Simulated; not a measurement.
# Si2Ru: the effect of functional

Crystal: Si2Ru.

```
Ru Si
1.0
     0.00000    2.87868    2.87868
     2.87868    0.00000    2.87868
     2.87868    2.87868    0.00000
Ru Si
1 2
Direct
  0.00000 0.00000 0.00000
  0.75000 0.75000 0.75000
  0.25000 0.25000 0.25000
```

The cell comes from a database or a generator and needn't be the stable form of this composition.

The cell isn't the ideal one: volume scaled by 1.04.

Alike in all runs:

- Program: an electronic-structure code
- Task: single point
- Potentials or basis: all-electron LAPW, scalar-relativistic
- Cutoff: 237 eV (chosen from the basis error)
- Basis error allowed: 0.002 eV/atom
- k mesh: 8 × 8 × 8
- Occupations: fermi-dirac, width 0.05 eV
- Spin: no spin polarisation

Task: One run gave: pressure -12.8 GPa. Which functional did it use?
A. PBEsol
B. LDA
C. r2SCAN

Result: B.

| functional | pressure (GPa) |
| --- | --- |
| LDA | -12.8 |
| PBEsol | -10.4 |
| r2SCAN | -10.1 |

Wall times with 3 atoms in the input: LDA single point, 7.6 s; PBEsol single point, 8.9 s; r2SCAN single point, 11 s. They ran on 2 threads of Arm Neoverse N1. The times give a sense of scale, and aren't a controlled comparison. The hosts were shared, so the times are rough. The program was a development build.
